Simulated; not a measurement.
# BaY2F8: the cell at several levels of theory, part 2 of 2

Plane waves.

### 3 Relaxation with r2SCAN

It starts from the cell of step 2.

Contents of input.yaml:

```yaml
crystal:
  lattice:
    - [3.5256380809, -5.2993227793, 0.0058729456]
    - [3.5256380809, 5.2993227793, 0.0058729456]
    - [-0.7228936561, 0.0, 4.2572194952]
  atoms:
    - { symbol: Ba, position: [0.0, 0.0, 0.5] }
    - { symbol: "Y", position: [0.3238739687, 0.6761260313, 0.0] }
    - { symbol: "Y", position: [0.6761260313, 0.3238739687, 0.0] }
    - { symbol: F, position: [0.6722222789, 0.9533964761, 0.9372433363] }
    - { symbol: F, position: [0.9533964761, 0.6722222789, 0.9372433363] }
    - { symbol: F, position: [0.6088865999, 0.6088865999, 0.2743551046] }
    - { symbol: F, position: [0.740577024, 0.259422976, 0.5] }
    - { symbol: F, position: [0.259422976, 0.740577024, 0.5] }
    - { symbol: F, position: [0.3911134001, 0.3911134001, 0.7256448954] }
    - { symbol: F, position: [0.0466035239, 0.3277777211, 0.0627566637] }
    - { symbol: F, position: [0.3277777211, 0.0466035239, 0.0627566637] }
kpoints:
  mp_grid: { grid: [4, 4, 6] }
hamiltonian:
  xc: r2scan
scf:
  occupations: { method: fermi_dirac, width: 0.02 }
relax:
  f_tol: 0.005
  cell: {}
```

Log:

```text
Engine: dft, x86_64-unknown-linux-gnu
Pseudopotentials: kind: paw
Pseudopotential: Ba, paw, valence charge 10, recommended cutoff 500 eV (meta_gga), Ba.paw
Pseudopotential: Y, paw, valence charge 11, recommended cutoff 500 eV (meta_gga), Y.paw
Pseudopotential: F, paw, valence charge 7, recommended cutoff 500 eV (meta_gga), F.paw
Functional definition: r2SCAN
  parameter k0 = 0.174
  parameter k1 = 0.065
  parameter a1 = 4.9479
  exchange = r2scan_x(k0 = k0, k1 = k1, a1 = a1)
  correlation = r2scan_c
Crystal: 11 atoms, lattice volume = 159.124 Å³
Basis set: ecut = 500 eV, 4041 PW (Γ), exchange–correlation on 192×192×128 points (64 copies of the dense FFT grid, shifted against one another)
Bands: 55, of which v1, the nominal top of the filled ones, is band 44 counted from 1 (43 counted from 0)
Symmetry: 4 space group operations
Space group: C2/m (ITA 12), of the structure as read, at distance tolerance 5.4e-5 Å
k-points: 34 of 96
Non-local potential: Ba, projectors of the file, l = 0: 3, l = 1: 2, l = 2: 2, l = 3: 2
Non-local potential: Y, projectors of the file, l = 0: 3, l = 1: 2, l = 2: 2, l = 3: 1
Non-local potential: F, projectors of the file, l = 0: 2, l = 1: 2, l = 2: 1
PAW form: soft (Blöchl's): semilocal exchange-correlation on the pseudo side does not see the compensation charge
PAW frozen core: Ba, regenerated for the run's functional (the file was generated under x = pbe(κ = 0.804, μ = 0.2195149727645171), c = pbe(β = 0.06672455060314922))
PAW frozen core: Y, regenerated for the run's functional (the file was generated under x = pbe(κ = 0.804, μ = 0.2195149727645171), c = pbe(β = 0.06672455060314922))
PAW frozen core: F, regenerated for the run's functional (the file was generated under x = pbe(κ = 0.804, μ = 0.2195149727645171), c = pbe(β = 0.06672455060314922))
PAW one-centre angular grid: Ba, 302 points (default); XC on 160 Gauss nodes
PAW one-centre angular grid: Y, 590 points (default); XC on 160 Gauss nodes
PAW one-centre angular grid: F, 302 points (default); XC on 160 Gauss nodes
Initial density: superposition of atomic densities (neutral atoms: chi_scale 0, normalization atom), corrected by the library's trained network
Initial wavefunctions: pseudopotential atomic-orbital guess
Functional: x = r2scan, c = r2scan; τ floored in thin density (d = 2e-4 eV/Å³)
SCF iter   1: F=—  HF=-20187.331109 eV  |F-HF|=—  |Δ(HF+E_count)|=         —  Δρ=1.02e-2  dr2=1.74e-1  dr2_τ=2.86e-1  ethr=1.77e-3  ⟨swp⟩=7.1  Hψ=7898  notcnv=0  defer=2
preconditioner: auto → Resta (q_TF=auto, 2.472 Å⁻¹)  ε∞=3.1  [insulator: Δε(μ)=8.220 eV  Ē_g=18.538 eV  σ=0.020 eV  W_gap=1.00  n_scr=42 (ndim 8)  ℏωp=27.0 eV  f_vac=0.070  D(μ)=0.00/eV (n_scr^D=0)  ε∞_Penn≈3.1]
SCF iter   2: F=—  HF=-20187.511869 eV  |F-HF|=—  |Δ(HF+E_count)|=   1.81e-1  Δρ=4.53e-3  dr2=1.77e-2  dr2_τ=3.97e-3  ethr=1.98e-4  ⟨swp⟩=2.6  Hψ=3682  notcnv=0  defer=173
SCF iter   3: F=—  HF=-20187.508423 eV  |F-HF|=—  |Δ(HF+E_count)|=   3.45e-3  Δρ=1.79e-3  dr2=3.77e-3  dr2_τ=4.55e-4  ethr=2.01e-5  ⟨swp⟩=3.0  Hψ=2915  notcnv=0  defer=105
automatic band count: iteration 3 solves 53 bands in place of 55: the levels show a gap, and the empty bands left out lie too high to hold charge; the band table lists the bands solved (type scf.n_extra_bands for more)
SCF iter   4: F=—  HF=-20187.507489 eV  |F-HF|=—  |Δ(HF+E_count)|=   9.34e-4  Δρ=3.05e-4  dr2=8.49e-5  dr2_τ=1.39e-5  ethr=4.29e-6  ⟨swp⟩=2.9  Hψ=3369  notcnv=0  defer=105
SCF iter   5: F=—  HF=-20187.507821 eV  |F-HF|=—  |Δ(HF+E_count)|=   3.32e-4  Δρ=8.79e-5  dr2=8.71e-6  dr2_τ=9.42e-7  ethr=9.64e-8  ⟨swp⟩=2.0  Hψ=3134  notcnv=0  defer=105
SCF iter   6: F=—  HF=-20187.507820 eV  |F-HF|=—  |Δ(HF+E_count)|=   8.29e-7  Δρ=3.24e-5  dr2=1.20e-6  dr2_τ=1.16e-7  ethr=9.89e-9  ⟨swp⟩=2.0  Hψ=3049  notcnv=0  defer=105
SCF iter   7: F=—  HF=-20187.507820 eV  |F-HF|=—  |Δ(HF+E_count)|=   6.34e-8  Δρ=8.98e-6  dr2=1.23e-7  dr2_τ=1.75e-8  ethr=1.36e-9  ⟨swp⟩=2.0  Hψ=3013  notcnv=0  defer=105
SCF iter   8: F=-20187.507820 eV  HF=-20187.507820 eV  |F-HF|=8.00e-10  |Δ(HF+E_count)|=   1.61e-8  Δρ=1.53e-6  dr2=4.76e-9  dr2_τ=1.75e-10  ethr=1.14e-10  ⟨swp⟩=4.0  Hψ=5736  notcnv=0
SCF 1 converged in 8 iterations: F = -20187.507820 eV  dr2 = 4.76e-9
relax step   1: F+E_penalty+E_count = -20187.50781977 eV  Δ(F+E_penalty+E_count) = +0.000e0 eV  max|allowed force component| = 7.395e-2 eV/Å  Δτ_max = 0.0000 Å  P = -2.966 GPa  Ω = 159.124 Å³  (8 SCF iters, dr2 threshold 1.00e-7 eV, accepted)
Crystal: 11 atoms, lattice volume = 150.055 Å³
Basis set: ecut = 500 eV, 3803 PW (Γ), exchange–correlation on 192×192×128 points (64 copies of the dense FFT grid, shifted against one another)
Initial density: handed on by an earlier stage of this run
Initial wavefunctions: those handed on with the density
iter 1 solved again at ethr=4.44e-5 eV; its pass at ethr=3.10e-3 eV (dr2=3.90e-2 eV) is discarded
SCF iter   1: F=—  HF=-20187.804723 eV  |F-HF|=—  |Δ(HF+E_count)|=         —  Δρ=5.08e-3  dr2=3.99e-2  dr2_τ=8.51e-1  ethr=4.44e-5  ⟨swp⟩=3.1  Hψ=9215  notcnv=0
automatic band count: iteration 1 solves 51 bands in place of 55: the levels show a gap, and the empty bands left out lie too high to hold charge; the band table lists the bands solved (type scf.n_extra_bands for more)
preconditioner: auto → Resta (q_TF=auto, 2.496 Å⁻¹)  ε∞=3.4  [insulator: Δε(μ)=7.952 eV  Ē_g=18.117 eV  σ=0.020 eV  W_gap=1.00  n_scr=42 (ndim 8)  ℏωp=27.8 eV  f_vac=0.047  D(μ)=0.00/eV (n_scr^D=0)  ε∞_Penn≈3.4]
SCF iter   2: F=—  HF=-20187.524403 eV  |F-HF|=—  |Δ(HF+E_count)|=   2.80e-1  Δρ=2.65e-3  dr2=1.26e-2  dr2_τ=8.93e-4  ethr=4.44e-5  ⟨swp⟩=4.2  Hψ=3854  notcnv=0
SCF iter   3: F=—  HF=-20187.521107 eV  |F-HF|=—  |Δ(HF+E_count)|=   3.30e-3  Δρ=1.10e-3  dr2=1.58e-3  dr2_τ=1.68e-4  ethr=1.44e-5  ⟨swp⟩=3.6  Hψ=3536  notcnv=0
SCF iter   4: F=—  HF=-20187.520846 eV  |F-HF|=—  |Δ(HF+E_count)|=   2.60e-4  Δρ=3.49e-4  dr2=1.58e-4  dr2_τ=1.84e-5  ethr=1.80e-6  ⟨swp⟩=2.0  Hψ=2781  notcnv=0
SCF iter   5: F=—  HF=-20187.521258 eV  |F-HF|=—  |Δ(HF+E_count)|=   4.11e-4  Δρ=1.11e-4  dr2=1.01e-5  dr2_τ=3.50e-6  ethr=1.79e-7  ⟨swp⟩=2.0  Hψ=3162  notcnv=0
SCF iter   6: F=-20187.521264 eV  HF=-20187.521264 eV  |F-HF|=5.68e-8  |Δ(HF+E_count)|=   6.27e-6  Δρ=3.16e-5  dr2=9.01e-7  dr2_τ=1.08e-7  ethr=1.25e-9  ⟨swp⟩=3.0  Hψ=7874  notcnv=0
SCF 2 converged in 6 iterations: F = -20187.521264 eV  dr2 = 9.01e-7
relax step   2: F+E_penalty+E_count = -20187.52126411 eV  Δ(F+E_penalty+E_count) = -1.344e-2 eV  max|allowed force component| = 1.550e-1 eV/Å  Δτ_max = 0.0402 Å  P = +2.043 GPa  Ω = 150.055 Å³  energy of the carried Pulay correction = +7.461e-3 eV  (6 SCF iters, dr2 threshold 1.10e-6 eV, accepted)
Crystal: 11 atoms, lattice volume = 154.167 Å³
Basis set: ecut = 500 eV, 3935 PW (Γ), exchange–correlation on 192×192×128 points (64 copies of the dense FFT grid, shifted against one another)
iter 1 solved again at ethr=1.72e-5 eV; its pass at ethr=3.10e-3 eV (dr2=1.51e-2 eV) is discarded
SCF iter   1: F=—  HF=-20187.325686 eV  |F-HF|=—  |Δ(HF+E_count)|=         —  Δρ=3.99e-3  dr2=1.53e-2  dr2_τ=4.37e-1  ethr=1.72e-5  ⟨swp⟩=3.0  Hψ=8868  notcnv=0
automatic band count: iteration 1 solves 51 bands in place of 55: the levels show a gap, and the empty bands left out lie too high to hold charge; the band table lists the bands solved (type scf.n_extra_bands for more)
preconditioner: auto → Resta (q_TF=auto, 2.485 Å⁻¹)  ε∞=3.3  [insulator: Δε(μ)=7.992 eV  Ē_g=18.017 eV  σ=0.020 eV  W_gap=1.00  n_scr=42 (ndim 8)  ℏωp=27.4 eV  f_vac=0.070  D(μ)=0.00/eV (n_scr^D=0)  ε∞_Penn≈3.3]
SCF iter   2: F=—  HF=-20187.558857 eV  |F-HF|=—  |Δ(HF+E_count)|=   2.33e-1  Δρ=1.74e-3  dr2=3.61e-3  dr2_τ=3.68e-4  ethr=1.72e-5  ⟨swp⟩=4.1  Hψ=3770  notcnv=0
SCF iter   3: F=—  HF=-20187.558296 eV  |F-HF|=—  |Δ(HF+E_count)|=   5.61e-4  Δρ=7.05e-4  dr2=9.15e-4  dr2_τ=7.16e-5  ethr=4.10e-6  ⟨swp⟩=2.1  Hψ=2883  notcnv=0  defer=3
SCF iter   4: F=—  HF=-20187.558422 eV  |F-HF|=—  |Δ(HF+E_count)|=   1.26e-4  Δρ=1.76e-4  dr2=7.43e-5  dr2_τ=6.50e-6  ethr=1.04e-6  ⟨swp⟩=2.1  Hψ=2951  notcnv=0  defer=3
SCF iter   5: F=—  HF=-20187.558432 eV  |F-HF|=—  |Δ(HF+E_count)|=   9.73e-6  Δρ=7.30e-5  dr2=5.39e-6  dr2_τ=7.85e-7  ethr=8.44e-8  ⟨swp⟩=2.0  Hψ=2986  notcnv=0  defer=3
SCF iter   6: F=-20187.558434 eV  HF=-20187.558434 eV  |F-HF|=3.23e-8  |Δ(HF+E_count)|=   2.54e-6  Δρ=1.18e-5  dr2=1.67e-7  dr2_τ=1.57e-8  ethr=1.25e-9  ⟨swp⟩=4.1  Hψ=6296  notcnv=0
SCF 3 converged in 6 iterations: F = -20187.558434 eV  dr2 = 1.67e-7
relax step   3: F+E_penalty+E_count = -20187.55843412 eV  Δ(F+E_penalty+E_count) = -3.717e-2 eV  max|allowed force component| = 2.519e-2 eV/Å  Δτ_max = 0.0317 Å  P = -0.104 GPa  Ω = 154.167 Å³  energy of the carried Pulay correction = +3.988e-3 eV  (6 SCF iters, dr2 threshold 1.10e-6 eV, accepted)
[... 10 lines left out ...]
relax step   4: F+E_penalty+E_count = -20187.55887187 eV  Δ(F+E_penalty+E_count) = -4.377e-4 eV  max|allowed force component| = 7.995e-3 eV/Å  Δτ_max = 0.0031 Å  P = -0.014 GPa  Ω = 153.964 Å³  energy of the carried Pulay correction = +4.155e-3 eV  (5 SCF iters, dr2 threshold 6.92e-8 eV, accepted)
[... 10 lines left out ...]
relax step   5: F+E_penalty+E_count = -20187.55892771 eV  Δ(F+E_penalty+E_count) = -5.584e-5 eV  max|allowed force component| = 3.026e-3 eV/Å  Δτ_max = 0.0010 Å  P = +0.005 GPa  Ω = 153.933 Å³  energy of the carried Pulay correction = +4.181e-3 eV  (5 SCF iters, dr2 threshold 4.00e-9 eV, accepted)
[... 10 lines left out ...]
relax step   6: F+E_penalty+E_count = -20187.55424018 eV  Δ(F+E_penalty+E_count) = +4.688e-3 eV  max|allowed force component| = 3.187e-3 eV/Å  Δτ_max = 0.0000 Å  P = +0.033 GPa  Ω = 153.933 Å³  stress off target by 5.35e-2 GPa  SCF on the basis re-selected at this cell (its energy is not comparable with the rows above)  (6 SCF iters)
[... 11 lines left out ...]
relax step   7: F+E_penalty+E_count = -20187.55420302 eV  Δ(F+E_penalty+E_count) = +3.716e-5 eV  max|allowed force component| = 9.325e-4 eV/Å  Δτ_max = 0.0009 Å  P = +0.001 GPa  Ω = 153.995 Å³  energy of the carried Pulay correction = -5.211e-5 eV  (5 SCF iters, dr2 threshold 7.17e-9 eV, accepted)
iter 1 solved again at ethr=2.04e-7 eV; its pass at ethr=3.10e-3 eV (dr2=1.80e-4 eV) is discarded
SCF iter   1: F=—  HF=-20187.553997 eV  |F-HF|=—  |Δ(HF+E_count)|=         —  Δρ=3.07e-5  dr2=2.88e-8  dr2_τ=5.29e-9  ethr=2.04e-7  ⟨swp⟩=3.0  Hψ=12791  notcnv=0
eigensolver tolerance schedule: the retry pair's looser diagonalisation over-reported the residual by 6238.87 of it (diagonalisation noise at 0.70 of the residual, at the tolerance the schedule requests for it); recorded, not acted on — ethr = c·dr2/N_el stays at c = 1.0e-1
preconditioner: auto → Resta (q_TF=auto, 2.485 Å⁻¹)  ε∞=3.2  [insulator: Δε(μ)=7.980 eV  Ē_g=18.509 eV  σ=0.020 eV  W_gap=1.00  n_scr=42 (ndim 8)  ℏωp=27.4 eV  f_vac=0.064  D(μ)=0.00/eV (n_scr^D=0)  ε∞_Penn≈3.2]
SCF iter   2: F=—  HF=-20187.554259 eV  |F-HF|=—  |Δ(HF+E_count)|=   2.62e-4  Δρ=1.55e-5  dr2=7.75e-9  dr2_τ=2.50e-7  ethr=3.27e-11  ⟨swp⟩=3.0  Hψ=3983  notcnv=0
SCF iter   3: F=—  HF=-20187.554259 eV  |F-HF|=—  |Δ(HF+E_count)|=   5.42e-7  Δρ=1.28e-6  dr2=1.14e-9  dr2_τ=6.51e-10  ethr=8.80e-12  ⟨swp⟩=2.0  Hψ=3298  notcnv=0
SCF iter   4: F=-20187.554259 eV  HF=-20187.554259 eV  |F-HF|=2.18e-11  |Δ(HF+E_count)|=  6.95e-10  Δρ=2.44e-7  dr2=5.53e-11  dr2_τ=5.13e-11  ethr=1.00e-12  ⟨swp⟩=3.3  Hψ=8402  notcnv=0
SCF 8 converged in 4 iterations: F = -20187.554259 eV  dr2 = 5.53e-11
relax step   8: F+E_penalty+E_count = -20187.55425914 eV  Δ(F+E_penalty+E_count) = -5.612e-5 eV  max|allowed force component| = 9.088e-4 eV/Å  Δτ_max = 0.0000 Å  P = +0.000 GPa  Ω = 153.995 Å³  stress off target by 4.06e-3 GPa  SCF on the basis re-selected at this cell (its energy is not comparable with the rows above)  (4 SCF iters)
basis re-selected at this cell: Δ(F+E_penalty+E_count) = -5.612e-5 eV, ΔP = -0.000 GPa vs the last step (what re-selecting the basis moved, of the pressure what is left beyond the Pulay correction that the steps carried, after the strain that the cell walked since its last selection, with what the two solves' SCF thresholds leave and, on support functions, any second-order correction that the steps lacked; it is no measure of the basis error at this ecutwfc). This SCF's stress stands 4.06e-3 GPa from its target on what of the cell is left free (relax.cell.stress_tol is 5.00e-2 GPa) and its largest allowed force component is 9.09e-4 eV/Å (relax.f_tol is 5.00e-3 eV/Å): within both
SCF converged after 4 iterations
Free energy (F): -20187.554259 eV
Harris-Foulkes:  -20187.554259 eV  (|F-HF|=2.18e-11)
Internal energy: -20187.554259 eV  (E = F + TS)
E sigma→0 (E₀):  -20187.554259 eV
Fermi energy:    8.236812 eV
--- Per-component energies (eV) ---
  E_band       = -517.277997
  E_kinetic    = 2449.573360
  E_local      = -5977.836860  (includes V_loc(G=0)·N_el)
  E_nonlocal   = 735.483745
  E_hartree    = 2198.439971
  E_xc         = -1135.277213
  E_vxc        = -1531.952584  (∫ρ·V_xc dr)
  E_paw        = -12558.839778  (= ΣΔE_a)
  E_vpaw       = -689.267543  (= ΣTr[D̂ρ^β])
  E_aug_tail   = 0.008279  (compensation charges beyond the density's cutoff)
  E_vtau       = 99.833341  (kinetic-family band-sum trace: ∫τ·v_τ [+ j·A + Jᵃ·Aᵃ] dr)
  E_ewald      = -5898.617140
  E_core_change = -0.488623  (= ΣΔE_core)
  E_smearing   = -0.000000  (= −TS)
  E_closure    = 0.000000  (closes the sum)
  Σ components = -20187.554259   (vs F -20187.554259, Δ=0.00e0)
--- Forces (eV/Å), atoms counted from 1 ---
  atom   1  Ba    -0.00000000     0.00000000     0.00000000
  atom   2  Y      0.00000000    -0.00090884     0.00000000
  atom   3  Y     -0.00000000     0.00090884     0.00000000
  atom   4  F     -0.00024763    -0.00018480    -0.00009529
  atom   5  F     -0.00024763     0.00018480    -0.00009529
  atom   6  F     -0.00014108    -0.00000000     0.00020101
  atom   7  F     -0.00000000     0.00041949     0.00000000
  atom   8  F      0.00000000    -0.00041949     0.00000000
  atom   9  F      0.00014108     0.00000000    -0.00020101
  atom  10  F      0.00024763    -0.00018480     0.00009529
  atom  11  F      0.00024763     0.00018480     0.00009529
  max |Σ_I F_I| component: 3.25e-19 eV/Å
--- Stress (GPa, compression-positive) ---
       -0.000045       0.000000      -0.002098
        0.000000      -0.001832      -0.000000
       -0.002098      -0.000000       0.002991
  P = ⅓ Tr σ = 0.0004 GPa (0.004 kbar)
--- Band table (eV; the first three rows and the last of 34) ---
  k-point 0: bands = ["-35.4053", "-35.3704", "-19.4729", "-17.6075", "-17.5341", "-17.3571", "-17.1017", "-17.0144", "-16.8687", "-16.8501", "-16.6867", "-14.8004", "-14.5289", "-14.3744", "-14.1674", "-13.8565", "-13.7966", "-4.2143", "-4.1547", "-4.1048", "1.1758", "1.6865", "1.6913", "1.7041", "1.9580", "2.1003", "2.1832", "2.3540", "2.4308", "2.5202", "2.6415", "2.7090", "3.0386", "3.0524", "3.1725", "3.2520", "3.3817", "3.4820", "3.5428", "3.5917", "3.6452", "3.8443", "3.9416", "4.1338", "12.2155", "12.8183", "13.2036", "13.2952", "13.4545", "13.5545", "14.4503", "14.4776", "14.4800", "14.6399", "14.8801"]
  k-point 1: bands = ["-35.4032", "-35.3684", "-19.4541", "-17.6043", "-17.5629", "-17.3978", "-17.3053", "-17.0001", "-16.9674", "-16.9513", "-16.5827", "-14.5765", "-14.4780", "-14.2415", "-14.1502", "-13.8361", "-13.7848", "-4.2371", "-4.1813", "-4.1609", "1.2610", "1.4124", "1.6658", "1.8185", "1.8608", "1.9170", "2.1806", "2.3489", "2.5008", "2.5949", "2.7676", "2.9172", "2.9440", "3.0254", "3.0717", "3.3254", "3.3869", "3.4101", "3.4488", "3.6380", "3.6697", "3.7931", "3.9051", "4.1013", "12.4217", "12.8939", "13.2811", "13.5253", "13.6545", "13.7551", "14.1006", "14.2596", "14.4223", "14.8640", "15.0757"]
  k-point 2: bands = ["-35.3992", "-35.3645", "-19.4159", "-17.7285", "-17.7018", "-17.4484", "-17.4459", "-17.0736", "-17.0345", "-16.9768", "-16.5517", "-14.4647", "-14.3006", "-14.0557", "-13.9923", "-13.7278", "-13.7215", "-4.2982", "-4.2806", "-4.2028", "1.2813", "1.4502", "1.5282", "1.5374", "1.8770", "1.9776", "2.1582", "2.3028", "2.3442", "2.5786", "2.8046", "2.9062", "2.9467", "3.0928", "3.1538", "3.2267", "3.3373", "3.3853", "3.5413", "3.5545", "3.7112", "3.7823", "3.8272", "4.1060", "12.7821", "13.0023", "13.0856", "13.8104", "13.9927", "14.1514", "14.1964", "14.4000", "14.7060", "14.9849", "15.1649"]
  k-point 33: bands = ["-35.3826", "-35.3771", "-19.3811", "-17.8454", "-17.7992", "-17.6506", "-17.6456", "-17.0976", "-16.7320", "-16.6596", "-16.6387", "-14.5831", "-14.5447", "-13.7915", "-13.7755", "-13.7596", "-13.6115", "-4.3237", "-4.2806", "-4.2311", "1.2784", "1.3070", "1.3188", "1.6399", "1.7972", "1.8856", "2.0718", "2.0901", "2.4302", "2.5090", "2.6885", "2.8639", "2.8794", "3.0360", "3.2448", "3.4052", "3.4058", "3.5437", "3.5707", "3.6102", "3.7169", "3.7306", "3.9134", "4.2351", "12.9133", "13.0546", "13.5263", "13.6398", "13.9331", "13.9826", "14.3033", "14.7567", "14.8719", "15.2682", "15.3191"]
--- Relaxed structure (6 steps of the walk, 6 accepted, 2 SCFs on fresh bases) ---
  F+E_penalty+E_count = -20187.55425914 eV   max|allowed force component| = 9.088e-4 eV/Å   (the final SCF, on the basis selected at the relaxed cell)
  cell:  # Å, volume = 153.9952 Å³
    - [3.489807662711357, -5.24839887713402, -0.003830124696980716]
    - [3.489807662711357, 5.24839887713402, -0.0038301246969806918]
    - [-0.7271759640042837, 9.083800128669476e-18, 4.204664912344702]
  atoms:
    - { symbol: Ba, position: [0.0, 0.0, 0.49999999999999994] }
    - { symbol: Y, position: [0.3238834637575512, 0.6761165362424489, 0.0] }
    - { symbol: Y, position: [0.6761165362424489, 0.3238834637575512, 5.421010862427522e-19] }
    - { symbol: F, position: [0.6729255428369585, 0.952483323591969, 0.9371750361104894] }
    - { symbol: F, position: [0.952483323591969, 0.6729255428369585, 0.9371750361104894] }
    - { symbol: F, position: [0.6086791014884417, 0.6086791014884417, 0.27836737117837734] }
    - { symbol: F, position: [0.7412940810277282, 0.2587059189722717, 0.5] }
    - { symbol: F, position: [0.2587059189722717, 0.7412940810277282, 0.5] }
    - { symbol: F, position: [0.391320898511558, 0.391320898511558, 0.7216326288216225] }
    - { symbol: F, position: [0.04751667640803079, 0.32707445716304134, 0.06282496388951048] }
    - { symbol: F, position: [0.32707445716304134, 0.04751667640803079, 0.06282496388951048] }
```

Run time: 34 s. Hardware: 1 × NVIDIA H100 80GB HBM3 with 2 threads of AMD EPYC 7R13 (Zen 3), shared host; peak host memory 1.1 GiB.

The steps:

```
step  energy change (meV/atom)  largest force (eV/Å)  pressure (GPa)  volume (Å³/atom)
   1                       0.0                0.0740           -2.97            14.466
   2                      -1.2                0.1550            2.04            13.641
   3                      -4.6                0.0252           -0.10            14.015
   4                      -4.6                0.0080           -0.01            13.997
   5                      -4.6                0.0030            0.01            13.994
   6                      -4.2                0.0032            0.03            13.994
   7                      -4.2                0.0009            0.00            14.000
   8                      -4.2                0.0009            0.00            14.000
```

Step 6 solves the same cell on a plane-wave basis chosen anew, so the energy can jump there without a move.

The table lists every geometry solved, with passes on a fresh basis, whose energies don't compare exactly with the rows above.

```
                       before   after   change
                a (Å)   7.051   6.980  -1.02 %
                b (Å)  10.599  10.497  -0.96 %
                c (Å)   4.318   4.267  -1.18 %
                β (°)  99.542  99.875  +0.33 %
     volume (Å³/atom)  14.466  14.000  -3.22 %
shortest distance (Å)   2.265   2.241  -1.06 %
          space group    C2/m    C2/m     same
```

### 4 The cells side by side

This closing draws on all 2 parts.

| level | a (Å) | b (Å) | c (Å) | β (°) | volume (Å³/atom) | space group | SCF geometries |
| --- | --- | --- | --- | --- | --- | --- | --- |
| PBE | 7.051 | 10.599 | 4.318 | 99.542 | 14.466 | C2/m | 9 |
| r2SCAN | 6.980 | 10.497 | 4.267 | 99.875 | 14.000 | C2/m | 8 |

**Reading.** The first relaxation changed the volume by +3.2 % from the start. r2SCAN gives the smallest cell and PBE the largest; they differ by 3.3 % in volume, a mean of 1.1 % in length.
